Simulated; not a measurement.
# HfO2: Mg on a Hf site, part 2 of 4

Aim: put Mg on a Hf site into a supercell of HfO2, relax it, and see where its spin, its levels and any extra charge sit.

DFT PBE, scalar-relativistic, plane waves, PAW. The steps go on from the part before.

**4. The neutral defect**

File input.yaml:

```yaml
crystal:
  lattice:
    - [-5.080319, 5.164867, 4.890884]
    - [5.080319, -5.164867, 4.890884]
    - [5.080319, 5.164867, -4.890884]
  atoms:
    - { symbol: Mg, position: [-0.0085788733, -0.0087413811, 0.27655524], spin: 0.2 }
    - { symbol: Hf, position: [0.5072672884, 0.506324765, 0.2810114066] }
    - { symbol: Hf, position: [0.506039371, 0.0061550082, 0.779301705] }
    - { symbol: Hf, position: [0.0067263621, 0.5050450898, 0.7787328638] }
    - { symbol: Hf, position: [0.7467390785, 0.022171911, 0.4942463768] }
    - { symbol: Hf, position: [0.2470007797, 0.5302571778, 0.4988180459] }
    - { symbol: Hf, position: [0.252394758, 0.0263080348, 1.0017774514] }
    - { symbol: Hf, position: [0.7464624957, 0.5283811018, 1.0003111218] }
    - { symbol: Hf, position: [0.725573081, 0.2201560703, 0.2181538245] }
    - { symbol: Hf, position: [0.2189436783, 0.7261670457, 0.2175071005] }
    - { symbol: Hf, position: [0.2216883292, 0.2233935597, 0.723290211] }
    - { symbol: Hf, position: [0.7195074847, 0.7213200477, 0.7234064768] }
    - { symbol: Hf, position: [0.0267691626, 0.2532300493, 0.0035825505] }
    - { symbol: Hf, position: [0.5291569943, 0.7469303467, 0.0020175184] }
    - { symbol: Hf, position: [0.5302066259, 0.2485415771, 0.501162391] }
    - { symbol: Hf, position: [0.022963325, 0.7479847976, 0.4958340093] }
    - { symbol: O, position: [0.9588584987, 0.4604897472, -0.0020560277] }
    - { symbol: O, position: [0.4605192635, 0.9590475014, -0.0015239833] }
    - { symbol: O, position: [0.4561365861, 0.4568903801, 0.497602975] }
    - { symbol: O, position: [0.9586422257, 0.9587847573, 0.5072284127], spin: 0.2 }
    - { symbol: O, position: [0.2892701579, 0.2895504134, 0.0029461954] }
    - { symbol: O, position: [0.7815580823, 0.7821013573, -0.0075026516], spin: 0.2 }
    - { symbol: O, position: [0.793389467, 0.2890689485, 0.4990881322] }
    - { symbol: O, position: [0.2892209848, 0.7941842578, 0.4990595021] }
    - { symbol: O, position: [0.7484741961, -0.000243757, 0.2484304589], spin: 0.2 }
    - { symbol: O, position: [0.2548019525, 0.5053310563, 0.2511234156] }
    - { symbol: O, position: [0.2507656284, 0.0004810098, 0.74983075] }
    - { symbol: O, position: [0.7523559775, 0.5007616281, 0.7477729856] }
    - { symbol: O, position: [0.500413629, 0.2498999318, 0.251442105] }
    - { symbol: O, position: [0.9957827367, 0.7448383241, 0.2490020482], spin: 0.2 }
    - { symbol: O, position: [0.9943956506, 0.2456952299, 0.7496654685] }
    - { symbol: O, position: [0.4945520538, 0.7468862635, 0.748067929] }
    - { symbol: O, position: [0.2800922064, 0.1182047519, 0.4991835796], spin: 0.38 }
    - { symbol: O, position: [0.7830819601, 0.6074710352, 0.4989324587] }
    - { symbol: O, position: [0.7790302525, 0.1033452477, 0.9883122333] }
    - { symbol: O, position: [0.2803885503, 0.6034942773, 0.9934469427] }
    - { symbol: O, position: [0.9706429697, 0.4573003433, 0.321300042] }
    - { symbol: O, position: [0.4625732099, 0.9664215748, 0.3232739984] }
    - { symbol: O, position: [0.4678871696, 0.4613083842, 0.8266392975] }
    - { symbol: O, position: [0.972376809, 0.9683396631, 0.8379719501], spin: 0.28 }
    - { symbol: O, position: [0.6100865188, 0.286100589, 0.0054929383] }
    - { symbol: O, position: [0.1091789563, 0.7835956951, -0.0020624803] }
    - { symbol: O, position: [0.1223811212, 0.2897524973, 0.5122274299], spin: 0.35 }
    - { symbol: O, position: [0.6115938453, 0.788823951, 0.5093709225] }
    - { symbol: O, position: [0.1250493602, 0.1288310422, 0.1623028066], spin: 0.5 }
    - { symbol: O, position: [0.6397142425, 0.6456198373, 0.1790464762] }
    - { symbol: O, position: [0.6356934738, 0.1452229648, 0.6725320019] }
    - { symbol: O, position: [0.1386624012, 0.6417749565, 0.6712776705] }
magnetization:
  spin_polarized: true
basis:
  ecutwfc: 420
  fft_grid_basis: typed
kpoints:
  mp_grid: { grid: [2, 2, 2] }
hamiltonian:
  xc: pbe
  pseudopotentials: { kind: paw }
scf:
  occupations: { method: gaussian, width: 0.05 }
output:
  forces: true
  stress: false
  eigenvalues: true
  bader: true
  write_density: true
  volumetric_format: npy
  populations: true
```

Run with:

```sh
$ dft run input.yaml --threads 4 --pin off --max-ram 10240MiB --backend cpu --events-out ev --progress --plain --runs-dir out
```

What it wrote:

```text
Warning: RAYON_NUM_THREADS=4 ignored (pool sized by the plan → 4); use --threads N
[... 10 set-up lines as earlier in the session ...]
Crystal: 48 atoms, lattice volume = 513.331 Å³
Basis set: ecut = 420 eV, 10089 PW (Γ), exchange–correlation on 120×120×120 points (8 copies of the dense FFT grid, shifted against one another)
Bands: 357, of which v1, the nominal top of the filled ones, is band 296 counted from 1 (295 counted from 0)
[... 2 set-up lines as earlier in the session ...]
Magnetic group: BNS 1.1 (UNI 1), of the structure as read, at distance tolerance 8.0e-5 Å
k-points: 8
[... 7 set-up lines as earlier in the session ...]
Initial density: superposition of atomic densities (chi_scale 0.1, normalization cell, long waves kept (reshape's long-wave potential 0.22 eV rms))
Starting moments: Σ|m| = 2.51 μB on 9 of 48 sites
[... 2 set-up lines as earlier in the session ...]
SCF iter   1: F=—  HF=-255984.844613 eV  |F-HF|=—  |Δ(HF+E_count)|=         —  Δρ=5.38e-2 (↑5.12e-2 ↓5.38e-2)  dr2=6.59e1  dr2_m=5.46e-1  M=1.976 μB ∫|m|=2.230 μB  β_m=0.30  ethr=3.10e-3  ⟨swp⟩=5.1  Hψ=21204  notcnv=0  defer=387
Mixer restart at iter 1: flushing history
preconditioner: auto → Resta (q_TF=auto, 2.794 Å⁻¹)  ε∞=5.2  [insulator: Δε(μ)=0.117 eV  Ē_g=18.816 eV  σ=0.050 eV  W_gap=0.90  n_scr=192 (ndim 8)  ℏωp=38.6 eV  f_vac=0.000  D(μ)=1.48/eV (n_scr^D=0)  ε∞_Penn≈5.2]
spin=Collinear: Resta preconditioning applied to the charge; magnetization (m = ρ↑ − ρ↓) channel mixes plain (no charge-response kernel on spin).
SCF iter   2: F=—  HF=-255971.028979 eV  |F-HF|=—  |Δ(HF+E_count)|=    1.38e1  Δρ=3.30e-2 (↑2.94e-2 ↓3.30e-2)  dr2=2.22e1  dr2_m=3.77e-1  M=2.000 μB ∫|m|=2.220 μB  β_m=0.46  ethr=3.10e-3  ⟨swp⟩=2.2  Hψ=9948  notcnv=0  defer=847
SCF iter   3: F=—  HF=-255974.220279 eV  |F-HF|=—  |Δ(HF+E_count)|=    3.19e0  Δρ=1.44e-2 (↑1.33e-2 ↓1.44e-2)  dr2=3.66e0  dr2_m=6.74e-2  M=2.000 μB ∫|m|=2.186 μB  β_m=0.59  ethr=3.10e-3  ⟨swp⟩=3.1  Hψ=11430  notcnv=0  defer=848
SCF iter   4: F=—  HF=-255977.799687 eV  |F-HF|=—  |Δ(HF+E_count)|=    3.58e0  Δρ=5.19e-3 (↑5.19e-3 ↓5.16e-3)  dr2=5.19e-1  dr2_m=4.77e-3  M=1.996 μB ∫|m|=2.184 μB  β_m=0.63  ethr=6.18e-4  ⟨swp⟩=2.6  Hψ=10579  notcnv=0  defer=848
SCF iter   5: F=—  HF=-255977.853855 eV  |F-HF|=—  |Δ(HF+E_count)|=   5.42e-2  Δρ=2.72e-3 (↑2.20e-3 ↓2.72e-3)  dr2=1.36e-1  dr2_m=3.65e-3  M=1.977 μB ∫|m|=2.173 μB  β_m=0.77  ethr=8.78e-5  ⟨swp⟩=2.0  Hψ=9578  notcnv=0  defer=850
SCF iter   6: F=—  HF=-255977.862229 eV  |F-HF|=—  |Δ(HF+E_count)|=   8.37e-3  Δρ=1.27e-3 (↑6.94e-4 ↓1.27e-3)  dr2=1.46e-2  dr2_m=1.08e-3  M=1.996 μB ∫|m|=2.201 μB  β_m=0.77  ethr=2.29e-5  ⟨swp⟩=2.0  Hψ=10542  notcnv=0  defer=850
SCF iter   7: F=—  HF=-255977.867616 eV  |F-HF|=—  |Δ(HF+E_count)|=   5.39e-3  Δρ=5.58e-4 (↑3.84e-4 ↓5.58e-4)  dr2=3.49e-3  dr2_m=2.38e-4  M=1.995 μB ∫|m|=2.201 μB  β_m=0.83  ethr=2.47e-6  ⟨swp⟩=2.0  Hψ=10766  notcnv=0  defer=850
SCF iter   8: F=—  HF=-255977.869440 eV  |F-HF|=—  |Δ(HF+E_count)|=   1.82e-3  Δρ=2.79e-4 (↑2.09e-4 ↓2.79e-4)  dr2=1.28e-3  dr2_m=3.27e-5  M=1.996 μB ∫|m|=2.203 μB  β_m=0.81  ethr=5.89e-7  ⟨swp⟩=2.0  Hψ=10477  notcnv=0  defer=850
SCF iter   9: F=—  HF=-255977.869597 eV  |F-HF|=—  |Δ(HF+E_count)|=   1.57e-4  Δρ=1.06e-4 (↑8.53e-5 ↓1.06e-4)  dr2=1.34e-4  dr2_m=9.17e-6  M=1.994 μB ∫|m|=2.201 μB  β_m=0.76  ethr=2.16e-7  ⟨swp⟩=2.0  Hψ=10352  notcnv=0  defer=850
SCF iter  10: F=—  HF=-255977.869594 eV  |F-HF|=—  |Δ(HF+E_count)|=   2.98e-6  Δρ=4.84e-5 (↑3.83e-5 ↓4.84e-5)  dr2=2.92e-5  dr2_m=1.97e-6  M=1.995 μB ∫|m|=2.201 μB  β_m=0.79  ethr=2.27e-8  ⟨swp⟩=2.0  Hψ=10432  notcnv=0  defer=850
SCF iter  11: F=—  HF=-255977.869572 eV  |F-HF|=—  |Δ(HF+E_count)|=   2.19e-5  Δρ=2.84e-5 (↑1.98e-5 ↓2.84e-5)  dr2=1.02e-5  dr2_m=4.55e-7  M=1.995 μB ∫|m|=2.201 μB  β_m=0.76  ethr=4.93e-9  ⟨swp⟩=2.0  Hψ=10360  notcnv=0  defer=850
SCF iter  12: F=—  HF=-255977.869572 eV  |F-HF|=—  |Δ(HF+E_count)|=   2.12e-7  Δρ=7.50e-6 (↑7.15e-6 ↓7.50e-6)  dr2=8.65e-7  dr2_m=1.33e-8  M=1.995 μB ∫|m|=2.201 μB  β_m=0.78  ethr=1.72e-9  ⟨swp⟩=2.0  Hψ=9355  notcnv=0  defer=850
SCF iter  13: F=—  HF=-255977.869573 eV  |F-HF|=—  |Δ(HF+E_count)|=   4.54e-7  Δρ=5.21e-6 (↑3.45e-6 ↓5.21e-6)  dr2=2.69e-7  dr2_m=1.93e-8  M=1.995 μB ∫|m|=2.201 μB  β_m=0.76  ethr=1.46e-10  ⟨swp⟩=2.0  Hψ=9526  notcnv=0  defer=850
SCF iter  14: F=—  HF=-255977.869573 eV  |F-HF|=—  |Δ(HF+E_count)|=   4.08e-8  Δρ=1.85e-6 (↑1.56e-6 ↓1.85e-6)  dr2=5.32e-8  dr2_m=1.47e-9  M=1.995 μB ∫|m|=2.201 μB  β_m=0.85  ethr=4.54e-11  ⟨swp⟩=2.0  Hψ=10344  notcnv=0  defer=850
SCF iter  15: F=-255977.869573 eV  HF=-255977.869573 eV  |F-HF|=8.18e-9  |Δ(HF+E_count)|=   1.83e-8  Δρ=1.16e-6 (↑7.31e-7 ↓1.16e-6)  dr2=1.64e-8  dr2_m=6.28e-10  M=1.995 μB ∫|m|=2.201 μB  ethr=8.99e-12  ⟨swp⟩=9.2  Hψ=25229  notcnv=0
SCF 1 converged in 15 iterations: F = -255977.869573 eV  dr2 = 1.64e-8
SCF converged after 15 iterations
Magnetization: 1.9947 μB (296.9973 up, 295.0027 down)
Absolute magnetization: 2.2071 μB (∫|ρ↑−ρ↓|, with the PAW one-centre terms)
Spin contamination: 0.0101 ħ² per cell (⟨S²⟩ above its minimum at these occupations)
Per-site moments (μB) at R_I (Å): [(-0.0014566082422303053, 0.8494621791063933), (-0.00036409475581149014, 0.8135825821917357), (-0.00026356159504964296, 0.8226658999370239), (-0.000668191110914636, 0.8241876642965549), (-0.00034577984416977455, 0.8292148902642681), (-0.0008878485817905699, 0.8397719577682069), (-0.003703740478915447, 0.8262281905805944), (-0.0002885662987530986, 0.8368071581606692), (-0.00011145066465103341, 0.8250356545912414), (-0.0002618440585343832, 0.8258620265719051), (-0.0038238475227643925, 0.8284735619077561), (0.0007097435151602547, 0.8497354981011994), (-0.0035513130249165965, 0.8264909524560057), (-0.0003781667332827793, 0.8360914896352297), (-0.0009482416986472257, 0.8433631910554766), (-0.0005103944911788281, 0.8287214521613568), (0.0027242732694697097, 0.873228414510977), (0.003664949221346765, 0.8727564059663873), (0.027320470833743782, 0.8882739508989165), (0.034028448987431806, 0.8663084787161226), (0.0011367323619844273, 0.8861429082998139), (0.010295865814180216, 0.856655389684287), (0.01887267413935283, 0.8884883349921976), (0.019202506386596777, 0.8897873384345273), (0.006459472348914943, 0.8643259134996423), (0.009652516201665684, 0.8779864749546614), (0.010816213445778265, 0.8792203132916138), (0.0026979759435435168, 0.871876899653475), (0.00846673020818741, 0.8742439715005748), (0.008171426397589101, 0.8612854773508216), (0.01047437198875042, 0.8772601198197613), (0.002642398202710636, 0.8681382932146705), (0.3788625424160283, 0.8433631910554766), (0.015955165565691817, 0.8287214521613568), (0.008995853740022021, 0.8264909524560057), (0.010449510281355708, 0.8360914896352297), (0.015200482227222211, 0.8250356545912414), (0.02130058750738817, 0.8258620265719051), (0.00939581109228443, 0.8284735619077561), (0.28181666433097236, 0.8497354981011994), (0.007544310745300654, 0.8368071581606692), (0.011821351540977363, 0.8262281905805944), (0.35255933661489564, 0.8397719577682069), (0.014315660150703877, 0.8292148902642681), (0.5009556764352194, 0.8494621791063933), (0.004129122931442627, 0.8135825821917357), (0.024510316213461617, 0.8226658999370239), (0.03280771650682338, 0.8241876642965549)]
Free energy (F): -255977.869573 eV
Harris-Foulkes:  -255977.869573 eV  (|F-HF|=8.18e-9)
Internal energy: -255977.868914 eV  (E = F + TS)
E sigma→0 (E₀):  -255977.869243 eV
Entropy (-TS):   -0.000659 eV (-0.014 meV/atom)
Fermi energy:    15.272003 eV
--- Per-component energies (eV) ---
  E_band       = 428.492974
  E_kinetic    = 12041.360697
  E_local      = -90107.828062  (includes V_loc(G=0)·N_el)
  E_nonlocal   = -17007.422261
  E_hartree    = 41186.063155
  E_xc         = -6903.754168
  E_vxc        = -7062.014749  (∫ρ·V_xc dr)
  E_paw        = -109265.816213  (= ΣΔE_a)
  E_vpaw       = 20192.181395  (= ΣTr[D̂ρ^β])
  E_aug_tail   = 0.079469  (compensation charges beyond the density's cutoff)
  E_ewald      = -85920.551533
  E_smearing   = -0.000659  (= −TS)
  E_closure    = -0.000000  (closes the sum)
  Σ components = -255977.869573   (vs F -255977.869573, Δ=0.00e0)
--- Forces (eV/Å), atoms counted from 1 ---
  atom   1  Mg    -0.02037030    -0.00654888     0.00438492
  atom   2  Hf    -0.00172073     0.01667902    -0.03719775
  atom   3  Hf    -0.00690916     0.03270063    -0.03122972
  atom   4  Hf     0.02616888     0.00057427    -0.01422247
  atom   5  Hf    -0.00103721    -0.02327147     0.01547747
  atom   6  Hf     0.02691747    -0.02237227     0.03511019
  atom   7  Hf    -0.00577001     0.00793247     0.01993870
  atom   8  Hf    -0.03084352     0.00007602    -0.00524484
  atom   9  Hf    -0.00543277    -0.01818326    -0.02803194
  atom  10  Hf    -0.01927306    -0.00944123     0.00077726
  atom  11  Hf     0.02934362     0.02646615    -0.01729859
  atom  12  Hf    -0.00859604    -0.03779968    -0.02323048
  atom  13  Hf     0.00325060     0.00049463     0.01416167
  atom  14  Hf     0.01964492    -0.01786617     0.01520894
  atom  15  Hf    -0.01804276     0.01992315     0.02910094
  atom  16  Hf     0.01554696     0.02493653     0.01129372
  atom  17  O      0.01490378    -0.00850331    -0.01079053
  atom  18  O     -0.00556497    -0.00013000    -0.01470487
  atom  19  O      0.00117163     0.01261142    -0.00335561
  atom  20  O      0.00420921     0.01774138     0.00206723
  atom  21  O     -0.01411057    -0.00665477    -0.01263384
  atom  22  O      0.01519110     0.01915012    -0.00380266
  atom  23  O      0.01546918     0.00978239     0.02869824
  atom  24  O     -0.00739498    -0.02677984     0.01965346
  atom  25  O     -0.01148929     0.01405823     0.01010355
  atom  26  O      0.00890408     0.00198746     0.00026592
  atom  27  O     -0.00069945    -0.01644145     0.00906261
  atom  28  O      0.00072994     0.00972024     0.00944796
  atom  29  O      0.01027994    -0.00585512    -0.01525394
  atom  30  O      0.00547376    -0.00612876     0.00146083
  atom  31  O     -0.00543552    -0.00187011     0.00531519
  atom  32  O      0.00540919     0.00793671    -0.00886952
  atom  33  O      0.01023825    -0.01715040    -0.02440162
  atom  34  O     -0.01616016     0.00072671    -0.00083227
  atom  35  O     -0.01568807     0.00010400     0.02171845
  atom  36  O     -0.00703059    -0.00306890     0.01724847
  atom  37  O     -0.01598052     0.01078385    -0.00181819
  atom  38  O     -0.00840259    -0.00502304    -0.03411668
  atom  39  O     -0.01478150     0.00611407    -0.00604766
  atom  40  O      0.01539379     0.01321382     0.01460390
  atom  41  O      0.02161592    -0.00838089     0.04168443
  atom  42  O      0.00010121     0.00660261    -0.00261777
  atom  43  O     -0.03185799    -0.00495397    -0.02405418
  atom  44  O      0.01279315     0.00289568     0.00214072
  atom  45  O     -0.00434643    -0.00923703    -0.00918406
  atom  46  O     -0.00360180    -0.01001254     0.03768652
  atom  47  O      0.02528048    -0.00516735    -0.01926503
  atom  48  O     -0.00751712     0.00758933    -0.01845879
  max |Σ_I F_I| component: 5.17e-5 eV/Å
--- Band table (eV; the first three rows and the last of 16) ---
[... 4 lines left out ...]
--- Löwdin populations: 48 sites ---
  site symbol       q [e]    m [muB]
     0     Mg      8.3764    -0.0045
     1     Hf     24.6037    -0.0027
     2     Hf     24.6014    -0.0034
     3     Hf     24.6012    -0.0049
     4     Hf     24.6053    -0.0040
     5     Hf     24.6046    -0.0080
     6     Hf     24.5982    -0.0207
     7     Hf     24.6016    -0.0018
     8     Hf     24.6002    -0.0025
     9     Hf     24.6005    -0.0036
    10     Hf     24.6149    -0.0223
    11     Hf     24.5858    -0.0002
    12     Hf     24.5988    -0.0203
    13     Hf     24.6033    -0.0021
    14     Hf     24.5998    -0.0081
    15     Hf     24.6076    -0.0046
    16      O      6.6555     0.0024
    17      O      6.6563     0.0034
    18      O      6.6606     0.0272
    19      O      6.7291     0.0376
    20      O      6.6642     0.0010
    21      O      6.7401     0.0107
    22      O      6.6584     0.0191
    23      O      6.6592     0.0194
    24      O      6.7223     0.0070
    25      O      6.6208     0.0100
    26      O      6.6194     0.0107
    27      O      6.6135     0.0030
    28      O      6.6204     0.0087
    29      O      6.7193     0.0088
    30      O      6.6175     0.0103
    31      O      6.6136     0.0030
    32      O      6.6249     0.4320
    33      O      6.6743     0.0185
    34      O      6.6606     0.0105
    35      O      6.6822     0.0120
    36      O      6.6700     0.0178
    37      O      6.6690     0.0247
    38      O      6.6753     0.0113
    39      O      6.5766     0.3169
    40      O      6.6830     0.0087
    41      O      6.6599     0.0137
    42      O      6.6217     0.4018
    43      O      6.6759     0.0167
    44      O      6.6392     0.5807
    45      O      6.6577     0.0047
    46      O      6.6625     0.0283
    47      O      6.6615     0.0377
  spilling = 0.002588 (of n_electrons = 592.000000)
--- Bader charges: 48 sites ---
  site symbol  charge [e]  shift [e]    m [muB]
     0     Mg      1.7524     0.0038    -0.0022
     1     Hf      2.6252     0.0055    -0.0011
     2     Hf      2.6304     0.0055    -0.0011
     3     Hf      2.6306     0.0056    -0.0021
     4     Hf      2.6278     0.0055    -0.0012
     5     Hf      2.6322     0.0057    -0.0017
     6     Hf      2.6317     0.0057    -0.0097
     7     Hf      2.6347     0.0055    -0.0008
     8     Hf      2.6282     0.0055    -0.0006
     9     Hf      2.6274     0.0055    -0.0011
    10     Hf      2.6327     0.0057    -0.0100
    11     Hf      2.6350     0.0055     0.0021
    12     Hf      2.6305     0.0056    -0.0094
    13     Hf      2.6332     0.0056    -0.0010
    14     Hf      2.6343     0.0056    -0.0018
    15     Hf      2.6259     0.0055    -0.0017
    16      O     -1.3199     0.0025     0.0027
    17      O     -1.3195     0.0025     0.0036
    18      O     -1.3113     0.0023     0.0289
    19      O     -1.3255     0.0027     0.0358
    20      O     -1.3200     0.0023     0.0002
    21      O     -1.3278     0.0031     0.0110
    22      O     -1.3140     0.0023     0.0196
    23      O     -1.3144     0.0023     0.0200
    24      O     -1.3391     0.0037     0.0064
    25      O     -1.3109     0.0032     0.0096
    26      O     -1.3078     0.0031     0.0105
    27      O     -1.3075     0.0032     0.0027
    28      O     -1.3108     0.0031     0.0083
    29      O     -1.3380     0.0037     0.0082
    30      O     -1.3064     0.0031     0.0102
    31      O     -1.3081     0.0032     0.0027
    32      O     -1.1047     0.0023     0.4184
    33      O     -1.3129     0.0025     0.0173
    34      O     -1.3029     0.0028     0.0092
    35      O     -1.3184     0.0025     0.0112
    36      O     -1.3135     0.0026     0.0161
    37      O     -1.3102     0.0026     0.0228
    38      O     -1.3134     0.0027     0.0095
    39      O     -1.1495     0.0022     0.3060
    40      O     -1.3195     0.0025     0.0081
    41      O     -1.3000     0.0029     0.0123
    42      O     -1.1168     0.0023     0.3894
    43      O     -1.3143     0.0025     0.0155
    44      O     -1.0471     0.0020     0.5552
    45      O     -1.3087     0.0029     0.0044
    46      O     -1.3012     0.0028     0.0265
    47      O     -1.2980     0.0027     0.0355
  estimated error of the sums over rays = 4.7e-4 e
```

It took 2.1 min on 4 threads of Intel Xeon 6975P-C (Granite Rapids), shared host; peak memory 4.7 GiB.

Spin density, up less down.

Spin density, up less down in a lattice plane of the grid's cell (edges 8.74 and 8.74 Å, at 0.006 of the third edge), which holds Mg and Hf and O.

Ten even steps from '0' (-21.11 × 10⁻³ e/Å³) to '9' (515.23 × 10⁻³ e/Å³):
```
110000000000000000000000
930000000000000000000004
200000000000000000000001
310000000000000000000003
100000000000000000000001
000000000000000000000000
000000000000000000000000
000000000000000000000000
000000000000000000000000
000000110000000000000000
000001110000000000000000
000000000000000000000000
000000000000000000000000
000000000000000000000000
000000000000000000000000
000000000000000000000000
000000000000000000000000
111000000000000000000000
111000000000000000000000
000000000000000000000000
```
Columns run along the first of these edges and rows up along the second, over one cell in 24 and 20 even steps from the bottom left corner. Atoms in the plane (fractional): Mg at (0.99, 0.28), Hf at (0.51, 0.78), Hf at (0.75, 0.49), O at (0.75, 0.25), O at (0.25, 0.75).

*What does the spin density show?*

The supercell carries 2.0 μB.
The unpaired spin is localised: about 70 % lies on the atoms within 3.2 Å of the site, which are 20 % of all atoms; mostly on one O atom 2.0 Å from the site (30 %), two O atoms 2.2 Å from the site (40 % together) and one O atom 3.7 Å from the site (15 %).

Density of the defect cell less that of the perfect one in a lattice plane of the grid's cell (edges 8.74 and 8.74 Å, at 0.006 of the third edge), which holds Mg and Hf and O.

Ten even steps from '0' (-11.86 e/Å³) to '9' (2.32 e/Å³):
```
888876888888888888888888
988888888888888888888888
888888888888878888888889
888888888888788888888888
888888888888988888888888
888888888888888888888888
888888888888888888888888
888888888888888888888888
888888888888888887788888
788888888888888877898888
888888788888888888998888
878888888888888888888888
546888888889888888888887
404788888889888888888875
016888888888888888888863
578888888888888888888875
888888888888888888888888
888888888888888888888888
888888898888888888888888
888876998888888888888888
```
Columns run along the first of these edges and rows up along the second, over one cell in 24 and 20 even steps from the bottom left corner. Atoms in the plane (fractional): Mg at (0.99, 0.28), Hf at (0.51, 0.78), Hf at (0.75, 0.49), O at (0.75, 0.25), O at (0.25, 0.75).

(Part 2 of 4 ends here.)
